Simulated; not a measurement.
**BN (Qingsongite): a point defect seen from the nuclei (Sr on a B site)**

Aim: the field gradients at and around a point defect: Sr on a B site in BN (Qingsongite), cell charge -1. The cell is a supercell built from a structure deposited in the COD. Planned: a single point, then a relaxation, then a check of total_charge with shift.

Method: DFT, PBE, plane-wave PAW, default files, scalar-relativistic, as far as a step names no other.

## (1) The starting structure

It takes space group F-43m (No. 216, cubic). The conventional cell has a = 10.845 Å, b = 10.845 Å, c = 10.845 Å, α = 90.00°, β = 90.00°, γ = 90.00°. Around Sr (site symmetry -43m) lie 4 N at 1.57 Å. Around B (site symmetry m) lie 4 N at 1.57 Å. B (site symmetry 3m) has 4 N at 1.57 Å as nearest neighbours. B (site symmetry 2mm) has 4 N at 1.57 Å as nearest neighbours. N (site symmetry 3m) has 1 Sr at 1.57 Å and 3 B at 1.57 Å as nearest neighbours. N (site symmetry 2mm) is surrounded by 4 B at 1.57 Å. N (site symmetry m) has 4 B at 1.57 Å as nearest neighbours. Only part of the 10 independent sites is listed.

Coordinates:

```
CELL_PARAMETERS angstrom
0.00000 5.42250 5.42250
5.42250 0.00000 5.42250
5.42250 5.42250 0.00000
ATOMIC_POSITIONS crystal
Sr 0.00000 0.00000 0.00000
B 0.00000 0.00000 0.33333
B 0.00000 0.00000 0.66667
B 0.00000 0.33333 0.00000
B 0.00000 0.33333 0.33333
B 0.00000 0.33333 0.66667
B 0.00000 0.66667 0.00000
B 0.00000 0.66667 0.33333
B 0.00000 0.66667 0.66667
B 0.33333 0.00000 0.00000
B 0.33333 0.00000 0.33333
B 0.33333 0.00000 0.66667
B 0.33333 0.33333 0.00000
B 0.33333 0.33333 0.33333
B 0.33333 0.33333 0.66667
B 0.33333 0.66667 0.00000
B 0.33333 0.66667 0.33333
B 0.33333 0.66667 0.66667
B 0.66667 0.00000 0.00000
B 0.66667 0.00000 0.33333
B 0.66667 0.00000 0.66667
B 0.66667 0.33333 0.00000
B 0.66667 0.33333 0.33333
B 0.66667 0.33333 0.66667
B 0.66667 0.66667 0.00000
B 0.66667 0.66667 0.33333
B 0.66667 0.66667 0.66667
N 0.08333 0.08333 0.08333
N 0.08333 0.08333 0.41667
N 0.08333 0.08333 0.75000
N 0.08333 0.41667 0.08333
N 0.08333 0.41667 0.41667
N 0.08333 0.41667 0.75000
N 0.08333 0.75000 0.08333
N 0.08333 0.75000 0.41667
N 0.08333 0.75000 0.75000
N 0.41667 0.08333 0.08333
N 0.41667 0.08333 0.41667
N 0.41667 0.08333 0.75000
N 0.41667 0.41667 0.08333
N 0.41667 0.41667 0.41667
N 0.41667 0.41667 0.75000
N 0.41667 0.75000 0.08333
N 0.41667 0.75000 0.41667
N 0.41667 0.75000 0.75000
N 0.75000 0.08333 0.08333
N 0.75000 0.08333 0.41667
N 0.75000 0.08333 0.75000
N 0.75000 0.41667 0.08333
N 0.75000 0.41667 0.41667
N 0.75000 0.41667 0.75000
N 0.75000 0.75000 0.08333
N 0.75000 0.75000 0.41667
N 0.75000 0.75000 0.75000
```

Atom 1 of the input is the impurity.

## (2) First run, atoms as given

input.yaml

```yaml
crystal:
  lattice:
    - [0.0, 5.4225, 5.4225]
    - [5.4225, 0.0, 5.4225]
    - [5.4225, 5.4225, 0.0]
  atoms:
    - { symbol: Sr, position: [0.0, 0.0, 0.0] }
    - { symbol: B, position: [0.0, 0.0, 0.3333333333] }
    - { symbol: B, position: [0.0, 0.0, 0.6666666667] }
    - { symbol: B, position: [0.0, 0.3333333333, 0.0] }
    - { symbol: B, position: [0.0, 0.3333333333, 0.3333333333] }
    - { symbol: B, position: [0.0, 0.3333333333, 0.6666666667] }
    - { symbol: B, position: [0.0, 0.6666666667, 0.0] }
    - { symbol: B, position: [0.0, 0.6666666667, 0.3333333333] }
    - { symbol: B, position: [0.0, 0.6666666667, 0.6666666667] }
    - { symbol: B, position: [0.3333333333, 0.0, 0.0] }
    - { symbol: B, position: [0.3333333333, 0.0, 0.3333333333] }
    - { symbol: B, position: [0.3333333333, 0.0, 0.6666666667] }
    - { symbol: B, position: [0.3333333333, 0.3333333333, 0.0] }
    - { symbol: B, position: [0.3333333333, 0.3333333333, 0.3333333333] }
    - { symbol: B, position: [0.3333333333, 0.3333333333, 0.6666666667] }
    - { symbol: B, position: [0.3333333333, 0.6666666667, 0.0] }
    - { symbol: B, position: [0.3333333333, 0.6666666667, 0.3333333333] }
    - { symbol: B, position: [0.3333333333, 0.6666666667, 0.6666666667] }
    - { symbol: B, position: [0.6666666667, 0.0, 0.0] }
    - { symbol: B, position: [0.6666666667, 0.0, 0.3333333333] }
    - { symbol: B, position: [0.6666666667, 0.0, 0.6666666667] }
    - { symbol: B, position: [0.6666666667, 0.3333333333, 0.0] }
    - { symbol: B, position: [0.6666666667, 0.3333333333, 0.3333333333] }
    - { symbol: B, position: [0.6666666667, 0.3333333333, 0.6666666667] }
    - { symbol: B, position: [0.6666666667, 0.6666666667, 0.0] }
    - { symbol: B, position: [0.6666666667, 0.6666666667, 0.3333333333] }
    - { symbol: B, position: [0.6666666667, 0.6666666667, 0.6666666667] }
    - { symbol: "N", position: [0.0833333333, 0.0833333333, 0.0833333333] }
    - { symbol: "N", position: [0.0833333333, 0.0833333333, 0.4166666667] }
    - { symbol: "N", position: [0.0833333333, 0.0833333333, 0.75] }
    - { symbol: "N", position: [0.0833333333, 0.4166666667, 0.0833333333] }
    - { symbol: "N", position: [0.0833333333, 0.4166666667, 0.4166666667] }
    - { symbol: "N", position: [0.0833333333, 0.4166666667, 0.75] }
    - { symbol: "N", position: [0.0833333333, 0.75, 0.0833333333] }
    - { symbol: "N", position: [0.0833333333, 0.75, 0.4166666667] }
    - { symbol: "N", position: [0.0833333333, 0.75, 0.75] }
    - { symbol: "N", position: [0.4166666667, 0.0833333333, 0.0833333333] }
    - { symbol: "N", position: [0.4166666667, 0.0833333333, 0.4166666667] }
    - { symbol: "N", position: [0.4166666667, 0.0833333333, 0.75] }
    - { symbol: "N", position: [0.4166666667, 0.4166666667, 0.0833333333] }
    - { symbol: "N", position: [0.4166666667, 0.4166666667, 0.4166666667] }
    - { symbol: "N", position: [0.4166666667, 0.4166666667, 0.75] }
    - { symbol: "N", position: [0.4166666667, 0.75, 0.0833333333] }
    - { symbol: "N", position: [0.4166666667, 0.75, 0.4166666667] }
    - { symbol: "N", position: [0.4166666667, 0.75, 0.75] }
    - { symbol: "N", position: [0.75, 0.0833333333, 0.0833333333] }
    - { symbol: "N", position: [0.75, 0.0833333333, 0.4166666667] }
    - { symbol: "N", position: [0.75, 0.0833333333, 0.75] }
    - { symbol: "N", position: [0.75, 0.4166666667, 0.0833333333] }
    - { symbol: "N", position: [0.75, 0.4166666667, 0.4166666667] }
    - { symbol: "N", position: [0.75, 0.4166666667, 0.75] }
    - { symbol: "N", position: [0.75, 0.75, 0.0833333333] }
    - { symbol: "N", position: [0.75, 0.75, 0.4166666667] }
    - { symbol: "N", position: [0.75, 0.75, 0.75] }
total_charge: -1
kpoints:
  mp_grid: { grid: [3, 3, 3] }
scf:
  occupations: { method: fermi_dirac, width: 0.01 }
hamiltonian:
  xc: pbe
  pseudopotentials: { kind: paw }
output:
  forces: true
  stress: true
  populations: true
  efg:
    quadrupole_moments_barn: { Sr: 0.305, B: 0.04059, "N": 0.02044 }
    contact_densities: true
```

Started as:

```bash
$ dft run input.yaml --threads 1 --pin off --max-ram 3072MiB --backend cpu --events-out ev --progress --plain --runs-dir out
```

Log:

```text
Warning: RAYON_NUM_THREADS=1 ignored (pool sized by the plan → 1); use --threads N
Sr: output.efg is read without spin–orbit coupling, which moves field gradients at and beside such atoms by some per cent and up to a factor of two; PAW files take it under magnetization.noncollinear and magnetization.spin_orbit
Engine: dft, aarch64-unknown-linux-gnu
Pseudopotentials: kind: paw
Pseudopotential: Sr, paw, valence charge 10, recommended cutoff 420 eV (normal), Sr.paw
Pseudopotential: B, paw, valence charge 3, recommended cutoff 420 eV (normal), B.paw
Pseudopotential: N, paw, valence charge 5, recommended cutoff 420 eV (normal), N.paw
Functional definition: PBE
  parameter kappa = 0.804
  parameter beta = 0.06672455060314922
  exchange = pbe_x(kappa = kappa, mu = beta*pi^2/3)
  correlation = pbe_c(beta = beta)
Crystal: 54 atoms, lattice volume = 318.881 Å³
Basis set: ecut = 420 eV, 6231 PW (Γ), exchange–correlation on 108×108×108 points (8 copies of the dense FFT grid, shifted against one another)
Bands: 166, of which v1, the nominal top of the filled ones, is band 112 counted from 1 (111 counted from 0)
Symmetry: 24 space group operations
Space group: F-43m (ITA 216), of the structure as read, at distance tolerance 6.8e-5 Å
k-points: 4 of 27 (time reversal used)
Non-local potential: Sr, projectors of the file, l = 0: 3, l = 1: 2, l = 2: 2
Non-local potential: B, projectors of the file, l = 0: 2, l = 1: 2, l = 2: 1
Non-local potential: N, projectors of the file, l = 0: 2, l = 1: 2, l = 2: 1
PAW form: soft (Blöchl's): semilocal exchange-correlation on the pseudo side does not see the compensation charge
PAW one-centre angular grid: Sr, 110 points (default); XC on 64 Gauss nodes
PAW one-centre angular grid: B, 110 points (default); XC on 64 Gauss nodes
PAW one-centre angular grid: N, 110 points (default); XC on 64 Gauss nodes
Initial density: superposition of atomic densities (neutral atoms scaled as one to the charged cell's electrons: chi_scale 0, normalization atom), corrected by the library's trained network
Initial wavefunctions: pseudopotential atomic-orbital guess
Functional: x = pbe(κ = 0.804, μ = 0.2195149727645171), c = pbe(β = 0.06672455060314922)
SCF iter   1: F=—  HF=-17978.025274 eV  |F-HF|=—  |Δ(HF+E_count)|=         —  Δρ=3.82e-2  dr2=8.17e0  ethr=1.77e-3  ⟨swp⟩=7.2  Hψ=2971  notcnv=0  defer=81
preconditioner: auto → Resta (q_TF=auto, 2.572 Å⁻¹)  ε∞=4.1  [insulator: Δε(μ)=1.115 eV  Ē_g=17.553 eV  σ=0.010 eV  W_gap=1.00  n_scr=88 (ndim 8)  ℏωp=31.0 eV  f_vac=0.000  D(μ)=0.00/eV (n_scr^D=0)  ε∞_Penn≈4.1]
SCF iter   2: F=—  HF=-17976.359053 eV  |F-HF|=—  |Δ(HF+E_count)|=    1.67e0  Δρ=2.00e-2  dr2=8.28e-1  ethr=1.77e-3  ⟨swp⟩=3.0  Hψ=1155  notcnv=0  defer=188
SCF iter   3: F=—  HF=-17976.154191 eV  |F-HF|=—  |Δ(HF+E_count)|=   2.05e-1  Δρ=8.30e-3  dr2=2.08e-1  ethr=3.70e-4  ⟨swp⟩=2.0  Hψ=808  notcnv=0  defer=188
SCF iter   4: F=—  HF=-17976.109542 eV  |F-HF|=—  |Δ(HF+E_count)|=   4.46e-2  Δρ=1.59e-3  dr2=6.47e-3  ethr=9.30e-5  ⟨swp⟩=2.8  Hψ=891  notcnv=0  defer=188
SCF iter   5: F=—  HF=-17976.110227 eV  |F-HF|=—  |Δ(HF+E_count)|=   6.85e-4  Δρ=5.34e-4  dr2=7.24e-4  ethr=2.89e-6  ⟨swp⟩=2.5  Hψ=954  notcnv=0  defer=188
SCF iter   6: F=—  HF=-17976.110207 eV  |F-HF|=—  |Δ(HF+E_count)|=   1.98e-5  Δρ=1.66e-4  dr2=6.45e-5  ethr=3.23e-7  ⟨swp⟩=2.0  Hψ=880  notcnv=0  defer=188
SCF iter   7: F=—  HF=-17976.110090 eV  |F-HF|=—  |Δ(HF+E_count)|=   1.17e-4  Δρ=3.05e-5  dr2=3.10e-6  ethr=2.88e-8  ⟨swp⟩=2.0  Hψ=1112  notcnv=0  defer=188
SCF iter   8: F=—  HF=-17976.110090 eV  |F-HF|=—  |Δ(HF+E_count)|=   2.53e-7  Δρ=7.72e-6  dr2=1.37e-7  ethr=1.38e-9  ⟨swp⟩=2.0  Hψ=924  notcnv=0  defer=188
SCF iter   9: F=-17976.110090 eV  HF=-17976.110090 eV  |F-HF|=1.09e-9  |Δ(HF+E_count)|=   1.62e-8  Δρ=1.51e-6  dr2=5.22e-9  ethr=4.46e-11  ⟨swp⟩=24.0  Hψ=4582  notcnv=0
SCF 1 converged in 9 iterations: F = -17976.110090 eV  dr2 = 5.22e-9
SCF converged after 9 iterations
Free energy (F): -17976.110090 eV
Harris-Foulkes:  -17976.110090 eV  (|F-HF|=1.09e-9)
Internal energy: -17976.110090 eV  (E = F + TS)
E sigma→0 (E₀):  -17976.110090 eV
Fermi energy:    16.039743 eV
--- Per-component energies (eV) ---
[... 15 lines left out ...]
--- Forces (eV/Å), atoms counted from 1 ---
  atom   1  Sr     0.00000000     0.00000000     0.00000000
  atom   2  B      0.08064421     0.08064421     1.13546057
  atom   3  B     -0.08064421    -0.08064421     1.13546057
  atom   4  B      0.08064421     1.13546057     0.08064421
  atom   5  B     -0.15805956     0.15805956     0.15805956
  atom   6  B     -1.13546057    -0.08064421     0.08064421
[... 48 lines left out ...]
  max |Σ_I F_I| component: 1.29e-14 eV/Å
--- Stress (GPa, compression-positive) ---
       36.766794       0.000000      -0.000000
        0.000000      36.766794       0.000000
       -0.000000       0.000000      36.766794
  P = ⅓ Tr σ = 36.7668 GPa (367.668 kbar)
--- PAW observables at the nuclei: V_zz in 10²¹ V/m², potentials from the cell's mean, atoms counted from 1 ---
  atom   1  Sr V_zz =    -0.000000   η = 0.0000   by run symmetry: forbidden   C_q = -0.0000 MHz
            electrostatic potential = -5521.320870 V   contact ρ = 401178.271227 e/Å³
  atom   2  B  V_zz =    -0.278648   η = 0.0217   by run symmetry: allowed   C_q = -0.2735 MHz
            electrostatic potential = -328.548052 V   contact ρ = 485.881880 e/Å³
  atom   3  B  V_zz =    -0.278648   η = 0.0217   by run symmetry: allowed   C_q = -0.2735 MHz
            electrostatic potential = -328.548052 V   contact ρ = 485.881880 e/Å³
  atom   4  B  V_zz =    -0.278648   η = 0.0217   by run symmetry: allowed   C_q = -0.2735 MHz
            electrostatic potential = -328.548052 V   contact ρ = 485.881880 e/Å³
  atom   5  B  V_zz =    +0.085502   η = 0.0000   by run symmetry: allowed   C_q = +0.0839 MHz
            electrostatic potential = -328.481855 V   contact ρ = 485.950429 e/Å³
  atom   6  B  V_zz =    -0.278648   η = 0.0217   by run symmetry: allowed   C_q = -0.2735 MHz
            electrostatic potential = -328.548052 V   contact ρ = 485.881880 e/Å³
  atom   7  B  V_zz =    -0.278648   η = 0.0217   by run symmetry: allowed   C_q = -0.2735 MHz
            electrostatic potential = -328.548052 V   contact ρ = 485.881880 e/Å³
  atom   8  B  V_zz =    -0.278648   η = 0.0217   by run symmetry: allowed   C_q = -0.2735 MHz
            electrostatic potential = -328.548052 V   contact ρ = 485.881880 e/Å³
  atom   9  B  V_zz =    +0.024472   η = 0.0000   by run symmetry: allowed   C_q = +0.0240 MHz
            electrostatic potential = -328.242486 V   contact ρ = 485.924861 e/Å³
  atom  10  B  V_zz =    -0.278648   η = 0.0217   by run symmetry: allowed   C_q = -0.2735 MHz
            electrostatic potential = -328.548052 V   contact ρ = 485.881880 e/Å³
  atom  11  B  V_zz =    +0.085502   η = 0.0000   by run symmetry: allowed   C_q = +0.0839 MHz
            electrostatic potential = -328.481855 V   contact ρ = 485.950429 e/Å³
  atom  12  B  V_zz =    -0.278648   η = 0.0217   by run symmetry: allowed   C_q = -0.2735 MHz
            electrostatic potential = -328.548052 V   contact ρ = 485.881880 e/Å³
  atom  13  B  V_zz =    +0.085502   η = 0.0000   by run symmetry: allowed   C_q = +0.0839 MHz
            electrostatic potential = -328.481855 V   contact ρ = 485.950429 e/Å³
  atom  14  B  V_zz =    +0.085502   η = 0.0000   by run symmetry: allowed   C_q = +0.0839 MHz
            electrostatic potential = -328.481855 V   contact ρ = 485.950429 e/Å³
  atom  15  B  V_zz =    -0.041471   η = 0.4525   by run symmetry: allowed   C_q = -0.0407 MHz
            electrostatic potential = -328.288319 V   contact ρ = 485.917761 e/Å³
  atom  16  B  V_zz =    -0.278648   η = 0.0217   by run symmetry: allowed   C_q = -0.2735 MHz
            electrostatic potential = -328.548052 V   contact ρ = 485.881880 e/Å³
  atom  17  B  V_zz =    -0.041471   η = 0.4525   by run symmetry: allowed   C_q = -0.0407 MHz
            electrostatic potential = -328.288319 V   contact ρ = 485.917761 e/Å³
  atom  18  B  V_zz =    -0.041471   η = 0.4525   by run symmetry: allowed   C_q = -0.0407 MHz
            electrostatic potential = -328.288319 V   contact ρ = 485.917761 e/Å³
  atom  19  B  V_zz =    -0.278648   η = 0.0217   by run symmetry: allowed   C_q = -0.2735 MHz
            electrostatic potential = -328.548052 V   contact ρ = 485.881880 e/Å³
  atom  20  B  V_zz =    -0.278648   η = 0.0217   by run symmetry: allowed   C_q = -0.2735 MHz
            electrostatic potential = -328.548052 V   contact ρ = 485.881880 e/Å³
  atom  21  B  V_zz =    +0.024472   η = 0.0000   by run symmetry: allowed   C_q = +0.0240 MHz
            electrostatic potential = -328.242486 V   contact ρ = 485.924861 e/Å³
  atom  22  B  V_zz =    -0.278648   η = 0.0217   by run symmetry: allowed   C_q = -0.2735 MHz
            electrostatic potential = -328.548052 V   contact ρ = 485.881880 e/Å³
  atom  23  B  V_zz =    -0.041471   η = 0.4525   by run symmetry: allowed   C_q = -0.0407 MHz
            electrostatic potential = -328.288319 V   contact ρ = 485.917761 e/Å³
  atom  24  B  V_zz =    -0.041471   η = 0.4525   by run symmetry: allowed   C_q = -0.0407 MHz
            electrostatic potential = -328.288319 V   contact ρ = 485.917761 e/Å³
  atom  25  B  V_zz =    +0.024472   η = 0.0000   by run symmetry: allowed   C_q = +0.0240 MHz
            electrostatic potential = -328.242486 V   contact ρ = 485.924861 e/Å³
  atom  26  B  V_zz =    -0.041471   η = 0.4525   by run symmetry: allowed   C_q = -0.0407 MHz
            electrostatic potential = -328.288319 V   contact ρ = 485.917761 e/Å³
  atom  27  B  V_zz =    +0.024472   η = 0.0000   by run symmetry: allowed   C_q = +0.0240 MHz
            electrostatic potential = -328.242486 V   contact ρ = 485.924861 e/Å³
  atom  28  N  V_zz =    -4.206494   η = 0.0000   by run symmetry: allowed   C_q = -2.0790 MHz
            electrostatic potential = -520.492500 V   contact ρ = 1415.436367 e/Å³
  atom  29  N  V_zz =    -0.464808   η = 0.0934   by run symmetry: allowed   C_q = -0.2297 MHz
            electrostatic potential = -518.861992 V   contact ρ = 1411.496243 e/Å³
  atom  30  N  V_zz =    -4.206494   η = 0.0000   by run symmetry: allowed   C_q = -2.0790 MHz
            electrostatic potential = -520.492500 V   contact ρ = 1415.436367 e/Å³
  atom  31  N  V_zz =    -0.464808   η = 0.0934   by run symmetry: allowed   C_q = -0.2297 MHz
            electrostatic potential = -518.861992 V   contact ρ = 1411.496243 e/Å³
  atom  32  N  V_zz =    -0.464808   η = 0.0934   by run symmetry: allowed   C_q = -0.2297 MHz
            electrostatic potential = -518.861992 V   contact ρ = 1411.496243 e/Å³
  atom  33  N  V_zz =    +0.162806   η = 0.7739   by run symmetry: allowed   C_q = +0.0805 MHz
            electrostatic potential = -518.582320 V   contact ρ = 1411.466683 e/Å³
  atom  34  N  V_zz =    -4.206494   η = 0.0000   by run symmetry: allowed   C_q = -2.0790 MHz
            electrostatic potential = -520.492500 V   contact ρ = 1415.436367 e/Å³
  atom  35  N  V_zz =    +0.162806   η = 0.7739   by run symmetry: allowed   C_q = +0.0805 MHz
            electrostatic potential = -518.582320 V   contact ρ = 1411.466683 e/Å³
  atom  36  N  V_zz =    +0.162806   η = 0.7739   by run symmetry: allowed   C_q = +0.0805 MHz
            electrostatic potential = -518.582320 V   contact ρ = 1411.466683 e/Å³
  atom  37  N  V_zz =    -0.464808   η = 0.0934   by run symmetry: allowed   C_q = -0.2297 MHz
            electrostatic potential = -518.861992 V   contact ρ = 1411.496243 e/Å³
  atom  38  N  V_zz =    -0.464808   η = 0.0934   by run symmetry: allowed   C_q = -0.2297 MHz
            electrostatic potential = -518.861992 V   contact ρ = 1411.496243 e/Å³
  atom  39  N  V_zz =    +0.162806   η = 0.7739   by run symmetry: allowed   C_q = +0.0805 MHz
            electrostatic potential = -518.582320 V   contact ρ = 1411.466683 e/Å³
  atom  40  N  V_zz =    -0.464808   η = 0.0934   by run symmetry: allowed   C_q = -0.2297 MHz
            electrostatic potential = -518.861992 V   contact ρ = 1411.496243 e/Å³
  atom  41  N  V_zz =    -0.106185   η = 0.0000   by run symmetry: allowed   C_q = -0.0525 MHz
            electrostatic potential = -518.534187 V   contact ρ = 1411.275620 e/Å³
  atom  42  N  V_zz =    -0.106185   η = 0.0000   by run symmetry: allowed   C_q = -0.0525 MHz
            electrostatic potential = -518.534187 V   contact ρ = 1411.275620 e/Å³
  atom  43  N  V_zz =    +0.162806   η = 0.7739   by run symmetry: allowed   C_q = +0.0805 MHz
            electrostatic potential = -518.582320 V   contact ρ = 1411.466683 e/Å³
  atom  44  N  V_zz =    -0.106185   η = 0.0000   by run symmetry: allowed   C_q = -0.0525 MHz
            electrostatic potential = -518.534187 V   contact ρ = 1411.275620 e/Å³
  atom  45  N  V_zz =    +0.162806   η = 0.7739   by run symmetry: allowed   C_q = +0.0805 MHz
            electrostatic potential = -518.582320 V   contact ρ = 1411.466683 e/Å³
  atom  46  N  V_zz =    -4.206494   η = 0.0000   by run symmetry: allowed   C_q = -2.0790 MHz
            electrostatic potential = -520.492500 V   contact ρ = 1415.436367 e/Å³
  atom  47  N  V_zz =    +0.162806   η = 0.7739   by run symmetry: allowed   C_q = +0.0805 MHz
            electrostatic potential = -518.582320 V   contact ρ = 1411.466683 e/Å³
  atom  48  N  V_zz =    +0.162806   η = 0.7739   by run symmetry: allowed   C_q = +0.0805 MHz
            electrostatic potential = -518.582320 V   contact ρ = 1411.466683 e/Å³
  atom  49  N  V_zz =    +0.162806   η = 0.7739   by run symmetry: allowed   C_q = +0.0805 MHz
            electrostatic potential = -518.582320 V   contact ρ = 1411.466683 e/Å³
  atom  50  N  V_zz =    -0.106185   η = 0.0000   by run symmetry: allowed   C_q = -0.0525 MHz
            electrostatic potential = -518.534187 V   contact ρ = 1411.275620 e/Å³
  atom  51  N  V_zz =    +0.162806   η = 0.7739   by run symmetry: allowed   C_q = +0.0805 MHz
            electrostatic potential = -518.582320 V   contact ρ = 1411.466683 e/Å³
  atom  52  N  V_zz =    +0.162806   η = 0.7739   by run symmetry: allowed   C_q = +0.0805 MHz
            electrostatic potential = -518.582320 V   contact ρ = 1411.466683 e/Å³
  atom  53  N  V_zz =    +0.162806   η = 0.7739   by run symmetry: allowed   C_q = +0.0805 MHz
            electrostatic potential = -518.582320 V   contact ρ = 1411.466683 e/Å³
  atom  54  N  V_zz =    -0.000000   η = 0.0000   by run symmetry: forbidden   C_q = -0.0000 MHz
            electrostatic potential = -518.456689 V   contact ρ = 1411.332410 e/Å³
--- Band table (eV) ---
[... 4 lines left out ...]
--- Löwdin populations: 54 sites ---
  site symbol       q [e]
[... 54 lines left out ...]
  spilling = 0.007636 (of n_electrons = 224.000000)
```

Run time: 45 s. Hardware: 1 thread of Arm Neoverse V2, shared host; peak memory 0.69 GiB.

At the end: gap on the mesh 1.88 eV, largest force 30.187 eV/Å, pressure 36.8 GPa.

Like atoms gathered into sites:

```csv
site,atoms,distance from the defect (Å),V_zz (10²¹ V/m²),η,C_Q (MHz)
Sr,1,0.00,0.00,–,0 (⁸⁷Sr)
N28,"28, 30, 34, 46",1.57,-4.21,0.00,-2.08 (¹⁴N)
B2,"2, 3, 4, 6, …",2.56,-0.28,0.02,-0.273 (¹¹B)
N33,"33, 35, 36, 39, …",3.00,0.16,0.77,0.080 (¹⁴N)
B15,"15, 17, 18, 23, …",3.61,-0.041,0.45,-0.041 (¹¹B)
N29,"29, 31, 32, 37, …",3.94,-0.46,0.09,-0.230 (¹⁴N)
B5,"5, 11, 13, 14",4.43,0.086,0.00,0.084 (¹¹B)
B9,"9, 21, 25, 27",4.43,0.024,0.00,0.024 (¹¹B)
N41,"41, 42, 44, 50",4.70,-0.11,0.00,-0.052 (¹⁴N)
N54,54,4.70,0.00,–,0 (¹⁴N)
```

Conventions: |V_zz| ≥ |V_yy| ≥ |V_xx|, η = (V_xx − V_yy)/V_zz, C_Q = eQV_zz/h. Nuclear quadrupole moments: year-2017 set (Pyykkö).

Direction of the V_zz axis (Cartesian unit vector):

```csv
site,atom,x,y,z
B2,2,-0.05,-0.05,1.00
B5,5,0.58,-0.58,-0.58
B15,15,0.71,-0.71,0.00
N28,28,0.58,0.58,0.58
N29,29,0.71,0.71,0.00
N33,33,0.62,-0.62,0.48
N41,41,0.58,0.58,0.58
```

(Continued in part 2 of 3.)
